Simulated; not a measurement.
# HfH₄Se₄: one molecule under many settings

How do the results and run time of HfH₄Se₄ respond when the settings are drawn wide?

Program: an electronic-structure code, Gaussian basis. Level of theory: the settings change from run to run. These are calculated values, not measurements.

## (1) The geometry

An earlier PBE0-D4 in a triple-zeta def2 set relaxation fixed the geometry. Hf takes a core potential in def2 sets; no spin-orbit term is included.

SMILES `[SeH][Hf]([SeH])([SeH])[SeH]`, 9 atoms, charge 0, spin multiplicity 1.

Atoms are counted from 1 here; the program's logs count them from 0.

Bond lengths: Se1–Hf2 2.552 Å, Se1–H6 1.477 Å, Hf2–Se3 2.552 Å, Hf2–Se4 2.552 Å, Hf2–Se5 2.553 Å, Se3–H7 1.477 Å, Se4–H8 1.477 Å, Se5–H9 1.477 Å. Angles: Hf2–Se1–H6 85.6°, Se1–Hf2–Se3 110.6°, Se1–Hf2–Se4 108.9°, Se1–Hf2–Se5 108.9°, Se3–Hf2–Se4 108.9°, Se3–Hf2–Se5 108.9°, Se4–Hf2–Se5 110.6°, Hf2–Se3–H7 85.6°, Hf2–Se4–H8 85.6°, Hf2–Se5–H9 85.6°.

## (2) SVWN5/def2-mTZVP

Set apart from the defaults: high accuracy.

in.yaml reads:

```yaml
crystal:
  periodic: [false, false, false]
  atoms:
    - {symbol: Se, position_ang: [0.496199, 2.451145, -0.510015]}
    - {symbol: Hf, position_ang: [0.000097, -0.000147, 0.000028]}
    - {symbol: Se, position_ang: [-1.614425, -0.968732, -1.723452]}
    - {symbol: Se, position_ang: [2.183635, -1.319568, -0.080697]}
    - {symbol: Se, position_ang: [-1.064911, -0.163369, 2.313996]}
    - {symbol: H, position_ang: [-0.964211, 2.593927, -0.678759]}
    - {symbol: H, position_ang: [-0.743909, -0.329076, -2.730750]}
    - {symbol: H, position_ang: [2.501833, -0.652387, 1.198074]}
    - {symbol: H, position_ang: [-0.794309, -1.611794, 2.211585]}
basis:
  gaussian: {orbitals: def2-mTZVP}
hamiltonian: {xc: {name: SVWN5}}
accuracy: high
```

Command:

```bash
> dft run in.yaml --threads 2 --pin off --events-out ev --progress --plain --max-ram 32768MiB --backend cpu
```

What it wrote:

```text
Functional definition: SVWN5
  name "SVWN5"
  cite "Dirac, Proc. Camb. Phil. Soc. 26, 376 (1930) doi:10.1017/S0305004100016108"
  cite "Slater, Phys. Rev. 81, 385 (1951) doi:10.1103/PhysRev.81.385"
  cite "Vosko, Wilk & Nusair, Can. J. Phys. 58, 1200 (1980) doi:10.1139/p80-159"
  exchange = slater_x
  correlation = vwn5_c
3510 factors; integrals over basis functions are off by at most 8.6e-8 eV
mean field evaluation 1: about -262398.5329 eV, gradient 3.0e1 eV
mean field evaluation 2: about -262399.1572 eV, gradient 2.1e1 eV
mean field evaluation 4: about -262400.4164 eV, gradient 6.5e0 eV
mean field evaluation 8: about -262400.5523 eV, gradient 1.4e-1 eV
mean field evaluation 16: about -262400.5524 eV, gradient 5.0e-5 eV
mean field -262400.55235067 eV, -9643.0424374047 hartree, gradient 7.3e-8 eV, S^2 0.000000; 0 other end points of the search recorded, 0 dependent functions left out
reference -262400.55235447 eV, -9643.0424375441 hartree; 76, 76 occupied and 116, 116 virtual orbitals, 3510 factors
Total energy: -262400.55235447 eV, -9643.0424375441 hartree
```

Wall time 10 s (2 threads of AMD EPYC 7R13, shared host); peak memory 0.88 GiB.

## (3) wB97/def2-SVP

Changes to in.yaml since step 2:

```diff
@@ -13,4 +13,4 @@
 basis:
-  gaussian: {orbitals: def2-mTZVP}
-hamiltonian: {xc: {name: SVWN5}}
-accuracy: high
+  gaussian: {orbitals: def2-SVP}
+hamiltonian: {xc: {name: wB97}}
+output: {forces: true}
```

The command is unchanged.

What it wrote:

```text
Functional definition: wB97
  name "wB97"
  cite "Chai & Head-Gordon, J. Chem. Phys. 128, 084106 (2008) doi:10.1063/1.2834918"
  cite "Becke, J. Chem. Phys. 107, 8554 (1997) doi:10.1063/1.475007"
  parameter omega = 0.4/bohr
  parameter cx1 = 1.13116
  parameter cx2 = -2.74915
  parameter cx3 = 12.0900
  parameter cx4 = -5.71642
  parameter css1 = -2.55352
  parameter css2 = 11.8926
  parameter css3 = -26.9452
  parameter css4 = 17.0927
  parameter cos1 = 3.99051
  parameter cos2 = -17.0066
  parameter cos3 = 1.07292
  parameter cos4 = 8.88211
  # The coefficients of nought are those of the uniform gas.
  exchange = spin_sum(e_x_unif_sr(omega)*poly(b97_u_x, 1, cx1, cx2, cx3, cx4)) + exact_x_lr(omega)
  correlation = spin_sum(e_c_pw_same_spin*poly(b97_u_same, 1, css1, css2, css3, css4))
      + integral(e_c_pw_opposite_spin*poly(b97_u_opposite, 1, cos1, cos2, cos3, cos4))
1930 factors; their error is unknown
541 factors; integrals over basis functions are off by at most 1.6e-5 eV
mean field evaluation 1: about -262757.4790 eV, gradient 2.6e1 eV
mean field evaluation 2: about -262757.5752 eV, gradient 2.9e1 eV
mean field evaluation 4: about -262759.9931 eV, gradient 1.2e0 eV
mean field evaluation 8: about -262760.0018 eV, gradient 6.0e-2 eV
mean field evaluation 16: about -262759.5770 eV, gradient 1.9e-4 eV
mean field -262759.57696487 eV, -9656.2363486210 hartree, gradient 1.6e-5 eV, S^2 0.000000; 0 other end points of the search recorded, 0 dependent functions left out
the calculation of the forces begins
reference -262759.57694825 eV, -9656.2363480100 hartree; 76, 76 occupied and 104, 104 virtual orbitals, 1930 factors
Total energy: -262759.57694825 eV, -9656.2363480100 hartree
Atom 0 at     0.496199     2.451145    -0.510015 Å, force    -0.155473    -0.065702    -0.022511 eV/Å
Atom 1 at     0.000097    -0.000147     0.000028 Å, force    -0.000228    -0.000176    -0.000024 eV/Å
Atom 2 at    -1.614425    -0.968732    -1.723452 Å, force     0.121765     0.110497    -0.044162 eV/Å
Atom 3 at     2.183635    -1.319568    -0.080697 Å, force    -0.045541     0.089137     0.138357 eV/Å
Atom 4 at    -1.064911    -0.163369     2.313996 Å, force     0.078957    -0.133437    -0.071735 eV/Å
Atom 5 at    -0.964211     2.593927    -0.678759 Å, force     0.112208     0.029412     0.021821 eV/Å
Atom 6 at    -0.743909    -0.329076    -2.730750 Å, force    -0.077334    -0.075422     0.046943 eV/Å
Atom 7 at     2.501833    -0.652387     1.198074 Å, force     0.016668    -0.054968    -0.102930 eV/Å
Atom 8 at    -0.794309    -1.611794     2.211585 Å, force    -0.051022     0.100660     0.034242 eV/Å
Dipole moment:    -0.000123     0.000126     0.000016 e Å
```

Run time: 16 s. Hardware: 2 threads of AMD EPYC 7R13, shared host; peak memory 0.68 GiB.

Largest force 0.171 eV/Å, dipole 0.00 D.

## (4) B97M-V/def2-mTZVP

Set apart from the defaults: high accuracy.

Changes to in.yaml since step 3:

```diff
@@ -13,4 +13,4 @@
 basis:
-  gaussian: {orbitals: def2-SVP}
-hamiltonian: {xc: {name: wB97}}
-output: {forces: true}
+  gaussian: {orbitals: def2-mTZVP}
+hamiltonian: {xc: {name: B97M-V}}
+accuracy: high
```

Same command.

What it wrote:

```text
Functional definition: B97M-V
  name "B97M-V"
  cite "Mardirossian & Head-Gordon, J. Chem. Phys. 142, 074111 (2015) doi:10.1063/1.4907719"
  cite "Becke, J. Chem. Phys. 107, 8554 (1997) doi:10.1063/1.475007"
  cite "Vydrov & Van Voorhis, J. Chem. Phys. 133, 244103 (2010) doi:10.1063/1.3521275"
  # Of w^i u^j: cxij and so on, Table III.
  parameter cx00 = 1.000
  parameter cx01 = 1.308
  parameter cx02 = 1.901
  parameter cx10 = 0.416
  parameter cx11 = 3.070
  parameter css00 = 1.000
  parameter css02 = -1.855
  parameter css10 = -5.668
  parameter css32 = -20.497
  parameter css42 = -20.364
  parameter cos00 = 1.000
  parameter cos01 = 1.573
  parameter cos03 = -6.298
  parameter cos10 = 2.535
  parameter cos32 = -6.427
  parameter b = 6.0
  parameter c = 0.01
  gx(w, u) = cx00 + cx01*u + cx02*u^2 + (cx10 + cx11*u)*w
  gss(w, u) = css00 + css02*u^2 + css10*w + (css32*w^3 + css42*w^4)*u^2
  gos(w, u) = cos00 + cos01*u + cos03*u^3 + cos10*w + cos32*w^3*u^2
  exchange = spin_sum(e_x_unif_s*gx(b97_w, b97_u_x))
  correlation = spin_sum(e_c_pw_mod_same_spin*gss(b97_w, b97_u_same))
      + integral(e_c_pw_mod_opposite_spin*gos(b97_w_opposite, b97_u_opposite)) + vv10(b, c)
3510 factors; integrals over basis functions are off by at most 8.6e-8 eV
mean field evaluation 1: about -262725.6465 eV, gradient 2.2e1 eV
mean field evaluation 2: about -262721.9749 eV, gradient 4.4e1 eV
mean field evaluation 4: about -262727.2274 eV, gradient 5.3e0 eV
mean field evaluation 8: about -262727.3122 eV, gradient 1.6e-1 eV
mean field evaluation 16: about -262727.3123 eV, gradient 6.6e-5 eV
mean field -262727.31226023 eV, -9655.0506425953 hartree, gradient 5.7e-8 eV, S^2 0.000000; 0 other end points of the search recorded, 0 dependent functions left out
reference -262727.31226644 eV, -9655.0506428232 hartree; 76, 76 occupied and 116, 116 virtual orbitals, 3510 factors
Total energy: -262727.31226644 eV, -9655.0506428232 hartree
```

Wall time 1.9 min (2 threads of AMD EPYC 7R13, shared host); peak memory 1.5 GiB.

## (5) revPBE0/def2-mTZVPP

Options: a grid of angular degree 23, high accuracy, the search for lower states set to light.

Changes to in.yaml since step 4:

```diff
@@ -13,4 +13,6 @@
 basis:
-  gaussian: {orbitals: def2-mTZVP}
-hamiltonian: {xc: {name: B97M-V}}
+  gaussian: {orbitals: def2-mTZVPP, final_grid: {core_spheres: 8, valence_spheres: 7, degree: 23}}
+hamiltonian: {xc: {name: revPBE0}}
 accuracy: high
+scf: {lower_state_search: light}
+output: {forces: true}
```

The command is unchanged.

What it wrote:

```text
Functional definition: revPBE0
  name "revPBE0"
  cite "Zhang & Yang, Phys. Rev. Lett. 80, 890 (1998) doi:10.1103/PhysRevLett.80.890"
  cite "Adamo & Barone, J. Chem. Phys. 110, 6158 (1999) doi:10.1063/1.478522"
  cite "Perdew, Burke & Ernzerhof, Phys. Rev. Lett. 77, 3865 (1996) doi:10.1103/PhysRevLett.77.3865"
  parameter a = 0.25
  parameter kappa = 1.245
  parameter beta = 0.06672455060314922
  exchange = (1 - a)*pbe_x(kappa = kappa, mu = beta*pi^2/3) + a*exact_x
  correlation = pbe_c(beta = beta)
3757 factors; integrals over basis functions are off by at most 7.9e-8 eV
mean field evaluation 1: about -262756.3961 eV, gradient 1.9e1 eV
mean field evaluation 2: about -262755.2480 eV, gradient 2.9e1 eV
mean field evaluation 4: about -262757.4946 eV, gradient 2.8e0 eV
mean field evaluation 8: about -262757.6784 eV, gradient 2.2e-1 eV
mean field evaluation 16: about -262757.6786 eV, gradient 5.3e-5 eV
mean field -262757.67859803 eV, -9656.1665849264 hartree, gradient 2.8e-9 eV, S^2 0.000000; 0 other end points of the search recorded, 0 dependent functions left out
the calculation of the forces begins
reference -262757.67860150 eV, -9656.1665850538 hartree; 76, 76 occupied and 124, 124 virtual orbitals, 3757 factors
Total energy: -262757.67860150 eV, -9656.1665850538 hartree
Atom 0 at     0.496199     2.451145    -0.510015 Å, force    -0.014561     0.138091    -0.044225 eV/Å
Atom 1 at     0.000097    -0.000147     0.000028 Å, force    -0.000845     0.000100    -0.000748 eV/Å
Atom 2 at    -1.614425    -0.968732    -1.723452 Å, force    -0.068793    -0.025163    -0.124403 eV/Å
Atom 3 at     2.183635    -1.319568    -0.080697 Å, force     0.126095    -0.059919     0.039600 eV/Å
Atom 4 at    -1.064911    -0.163369     2.313996 Å, force    -0.042506    -0.051577     0.127735 eV/Å
Atom 5 at    -0.964211     2.593927    -0.678759 Å, force     0.014242     0.054957    -0.003677 eV/Å
Atom 6 at    -0.743909    -0.329076    -2.730750 Å, force    -0.034842    -0.028750    -0.036113 eV/Å
Atom 7 at     2.501833    -0.652387     1.198074 Å, force     0.050220    -0.027230    -0.008367 eV/Å
Atom 8 at    -0.794309    -1.611794     2.211585 Å, force    -0.029009    -0.000509     0.050198 eV/Å
Dipole moment:    -0.000130     0.000119    -0.000013 e Å
```

Run time: 23 s. Hardware: 2 threads of AMD EPYC 7R13, shared host; peak memory 1.4 GiB.

Largest force 0.146 eV/Å, dipole 0.00 D.

## (6) CAM-B3LYP/def2-TZVPD

This run has D4 dispersion.

Changes to in.yaml since step 5:

```diff
@@ -13,6 +13,4 @@
 basis:
-  gaussian: {orbitals: def2-mTZVPP, final_grid: {core_spheres: 8, valence_spheres: 7, degree: 23}}
-hamiltonian: {xc: {name: revPBE0}}
-accuracy: high
-scf: {lower_state_search: light}
+  gaussian: {orbitals: def2-TZVPD}
+hamiltonian: {xc: {name: CAM-B3LYP}, dispersion: d4}
 output: {forces: true}
```

Command:

```bash
> dft run in.yaml --threads 2 --pin off --events-out ev --progress --plain --max-ram 32768MiB --backend cuda --devices 0, --max-vram 18GiB
```

What it wrote:

```text
Functional definition: CAM-B3LYP
  name "CAM-B3LYP"
  cite "Yanai, Tew & Handy, Chem. Phys. Lett. 393, 51 (2004) doi:10.1016/j.cplett.2004.06.011"
  cite "Iikura, Tsuneda, Yanai & Hirao, J. Chem. Phys. 115, 3540 (2001) doi:10.1063/1.1383587"
  cite "Becke, Phys. Rev. A 38, 3098 (1988) doi:10.1103/PhysRevA.38.3098"
  cite "Lee, Yang & Parr, Phys. Rev. B 37, 785 (1988) doi:10.1103/PhysRevB.37.785"
  cite "Vosko, Wilk & Nusair, Can. J. Phys. 58, 1200 (1980) doi:10.1139/p80-159"
  parameter alpha = 0.19
  parameter beta = 0.46
  parameter omega = 0.33/bohr
  parameter ac = 0.81
  # Exact exchange under (alpha + beta erf(omega r))/r, Becke's under what is left of 1/r.
  exchange = (1 - alpha - beta)*b88_x + beta*b88_x_sr(omega) + alpha*exact_x + beta*exact_x_lr(omega)
  correlation = (1 - ac)*vwn5_c + ac*lyp_c
2385 factors; their error is unknown
626 factors; integrals over basis functions are off by at most 3.1e-5 eV
mean field evaluation 1: about -262785.2138 eV, gradient 2.4e1 eV
mean field evaluation 2: about -262783.4122 eV, gradient 3.7e1 eV
mean field evaluation 4: about -262787.0532 eV, gradient 1.3e0 eV
mean field evaluation 8: about -262787.9193 eV, gradient 4.9e-2 eV
mean field evaluation 16: about -262787.9193 eV, gradient 2.9e-5 eV
mean field -262787.91928283 eV, -9657.2779095948 hartree, gradient 2.9e-5 eV, S^2 0.000000; 0 other end points of the search recorded, 0 dependent functions left out
the calculation of the forces begins
reference -262787.91946124 eV, -9657.2779161512 hartree; 76, 76 occupied and 231, 231 virtual orbitals, 2385 factors
Total energy: -262788.26656009 eV, -9657.2906717986 hartree
Atom 0 at     0.496199     2.451145    -0.510015 Å, force    -0.094907     0.044895    -0.021926 eV/Å
Atom 1 at     0.000097    -0.000147     0.000028 Å, force    -0.000216    -0.000356     0.000167 eV/Å
Atom 2 at    -1.614425    -0.968732    -1.723452 Å, force     0.035987     0.033405    -0.095040 eV/Å
Atom 3 at     2.183635    -1.319568    -0.080697 Å, force     0.052280     0.026122     0.089921 eV/Å
Atom 4 at    -1.064911    -0.163369     2.313996 Å, force     0.006385    -0.103630     0.026798 eV/Å
Atom 5 at    -0.964211     2.593927    -0.678759 Å, force     0.089005     0.023221     0.007481 eV/Å
Atom 6 at    -0.743909    -0.329076    -2.730750 Å, force    -0.067054    -0.052186     0.035478 eV/Å
Atom 7 at     2.501833    -0.652387     1.198074 Å, force     0.011140    -0.051208    -0.075843 eV/Å
Atom 8 at    -0.794309    -1.611794     2.211585 Å, force    -0.032619     0.079739     0.032964 eV/Å
Dipole moment:    -0.000101     0.000114     0.000002 e Å
```

Wall time 7.5 s (1 × H100 (card shared with other runs) with 2 threads of AMD EPYC 7R13, shared host); peak host memory 1.2 GiB.

Largest force 0.107 eV/Å, dipole 0.00 D.

## (7) B2PLYP/def2-SVPD

Set apart from the defaults: multiplicity 3, a grid of angular degree 11.

Changes to in.yaml since step 6:

```diff
@@ -13,4 +13,5 @@
 basis:
-  gaussian: {orbitals: def2-TZVPD}
-hamiltonian: {xc: {name: CAM-B3LYP}, dispersion: d4}
+  gaussian: {orbitals: def2-SVPD, final_grid: {core_spheres: 5, valence_spheres: 4, degree: 11}}
+magnetization: {spin_polarized: true, initial_magnetization: 2}
+hamiltonian: {xc: {name: B2PLYP}}
 output: {forces: true}
```

Command:

```bash
> dft run in.yaml --threads 2 --pin off --events-out ev --progress --plain --max-ram 32768MiB --backend cpu
```

What it wrote:

```text
Functional definition: B2PLYP
  name "B2PLYP"
  cite "Grimme, J. Chem. Phys. 124, 034108 (2006) doi:10.1063/1.2148954"
  cite "Becke, Phys. Rev. A 38, 3098 (1988) doi:10.1103/PhysRevA.38.3098"
  cite "Lee, Yang & Parr, Phys. Rev. B 37, 785 (1988) doi:10.1103/PhysRevB.37.785"
  parameter a = 0.53
  parameter c = 0.27
  exchange = (1 - a)*b88_x + a*exact_x
  correlation = (1 - c)*lyp_c + c*(mp2_os + mp2_ss)
2200 factors; integrals over basis functions are off by at most 1.0e-3 eV
mean field evaluation 1: about -262681.5846 eV, gradient 1.2e1 eV
mean field evaluation 2: about -262681.6438 eV, gradient 1.2e1 eV
mean field evaluation 4: about -262682.9173 eV, gradient 2.7e0 eV
mean field evaluation 8: about -262682.9718 eV, gradient 5.0e-1 eV
mean field evaluation 16: about -262682.9787 eV, gradient 4.8e-2 eV
mean field evaluation 32: about -262683.0230 eV, gradient 1.7e-5 eV
mean field evaluation 64: about -262683.0224 eV, gradient 2.5e-1 eV
mean field evaluation 96: about -262683.0221 eV, gradient 4.5e-2 eV
mean field -262683.02303078 eV, -9653.4230434333 hartree, gradient 2.2e-6 eV, S^2 2.010315; 8 other end points of the search recorded, 0 dependent functions left out
36 core orbitals not correlated: weight in the atoms' cores, before any rotation towards them, 1.000 or more for the frozen orbitals, at most 0.000 for the correlated occupied ones
reference -262683.02322971 eV, -9653.4230507436 hartree; 41, 39 occupied and 154, 156 virtual orbitals, 2200 factors
second order -39.65179828 eV of doubles, -0.00000000 eV of singles
the calculation of the forces begins
Total energy: -262693.72921524 eV, -9653.8164884553 hartree
Atom 0 at     0.496199     2.451145    -0.510015 Å, force    -0.148641     0.404560    -0.218500 eV/Å
Atom 1 at     0.000097    -0.000147     0.000028 Å, force     0.314150     0.401054    -1.357253 eV/Å
Atom 2 at    -1.614425    -0.968732    -1.723452 Å, force    -0.091665    -0.002465    -0.247454 eV/Å
Atom 3 at     2.183635    -1.319568    -0.080697 Å, force     0.631864    -0.769237     0.348546 eV/Å
Atom 4 at    -1.064911    -0.163369     2.313996 Å, force    -0.374013    -0.334882     1.597682 eV/Å
Atom 5 at    -0.964211     2.593927    -0.678759 Å, force    -0.017463     0.313736     0.071847 eV/Å
Atom 6 at    -0.743909    -0.329076    -2.730750 Å, force    -0.155611    -0.084653    -0.319543 eV/Å
Atom 7 at     2.501833    -0.652387     1.198074 Å, force     0.238350     0.259990    -0.078363 eV/Å
Atom 8 at    -0.794309    -1.611794     2.211585 Å, force    -0.396971    -0.188104     0.203040 eV/Å
Dipole moment:     0.012519    -0.297122     0.705695 e Å
```

Run time: 6.3 min. Hardware: 2 threads of AMD EPYC 7R13, shared host; peak memory 2.1 GiB.

Largest force 1.675 eV/Å, dipole 3.68 D, ⟨S²⟩ 2.010.

## (8) B3LYP/def2-TZVPP

Options: D3(BJ) with three-body dispersion, high accuracy.

Changes to in.yaml since step 7:

```diff
@@ -13,5 +13,5 @@
 basis:
-  gaussian: {orbitals: def2-SVPD, final_grid: {core_spheres: 5, valence_spheres: 4, degree: 11}}
-magnetization: {spin_polarized: true, initial_magnetization: 2}
-hamiltonian: {xc: {name: B2PLYP}}
+  gaussian: {orbitals: def2-TZVPP}
+hamiltonian: {xc: {name: B3LYP}, dispersion: d3bjatm}
+accuracy: high
 output: {forces: true}
```

Command:

```bash
> dft run in.yaml --threads 2 --pin off --events-out ev --progress --plain --max-ram 32768MiB --backend cuda --devices 0, --max-vram 18GiB
```

What it wrote:

```text
Functional definition: B3LYP
  name "B3LYP"
  cite "Stephens, Devlin, Chabalowski & Frisch, J. Phys. Chem. 98, 11623 (1994) doi:10.1021/j100096a001"
  cite "Becke, Phys. Rev. A 38, 3098 (1988) doi:10.1103/PhysRevA.38.3098"
  cite "Lee, Yang & Parr, Phys. Rev. B 37, 785 (1988) doi:10.1103/PhysRevB.37.785"
  cite "Vosko, Wilk & Nusair, Can. J. Phys. 58, 1200 (1980) doi:10.1139/p80-159"
  parameter a0 = 0.2
  parameter ax = 0.72
  parameter ac = 0.81
  exchange = (1 - a0 - ax)*slater_x + ax*b88_x + a0*exact_x
  correlation = (1 - ac)*vwn_rpa_c + ac*lyp_c
4930 factors; integrals over basis functions are off by at most 1.5e-6 eV
mean field evaluation 1: about -262778.7408 eV, gradient 2.3e1 eV
mean field evaluation 2: about -262777.1207 eV, gradient 3.4e1 eV
mean field evaluation 4: about -262780.1733 eV, gradient 3.7e0 eV
mean field evaluation 8: about -262780.3216 eV, gradient 1.0e-1 eV
mean field evaluation 16: about -262780.3216 eV, gradient 3.9e-5 eV
mean field -262780.32160762 eV, -9656.9987001805 hartree, gradient 9.7e-8 eV, S^2 0.000000; 0 other end points of the search recorded, 0 dependent functions left out
the calculation of the forces begins
reference -262780.32165384 eV, -9656.9987018792 hartree; 76, 76 occupied and 228, 228 virtual orbitals, 4930 factors
Total energy: -262781.06007139 eV, -9657.0258382237 hartree
Atom 0 at     0.496199     2.451145    -0.510015 Å, force     0.059904     0.167145    -0.029331 eV/Å
Atom 1 at     0.000097    -0.000147     0.000028 Å, force    -0.000330    -0.000110    -0.000024 eV/Å
Atom 2 at    -1.614425    -0.968732    -1.723452 Å, force    -0.125185    -0.080482    -0.100728 eV/Å
Atom 3 at     2.183635    -1.319568    -0.080697 Å, force     0.145866    -0.100164    -0.029582 eV/Å
Atom 4 at    -1.064911    -0.163369     2.313996 Å, force    -0.080657     0.013790     0.159560 eV/Å
Atom 5 at    -0.964211     2.593927    -0.678759 Å, force    -0.031645     0.027315    -0.006999 eV/Å
Atom 6 at    -0.743909    -0.329076    -2.730750 Å, force     0.007527     0.004901    -0.041783 eV/Å
Atom 7 at     2.501833    -0.652387     1.198074 Å, force     0.029810     0.005494     0.030089 eV/Å
Atom 8 at    -0.794309    -1.611794     2.211585 Å, force    -0.005289    -0.037889     0.018799 eV/Å
Dipole moment:    -0.000099     0.000115    -0.000009 e Å
```

Run time: 17 s. Hardware: 1 × H100 (card shared with other runs) with 2 threads of AMD EPYC 7R13, shared host; peak host memory 1.5 GiB.

Largest force 0.180 eV/Å, dipole 0.00 D.

(Continued in part 2 of 2.)
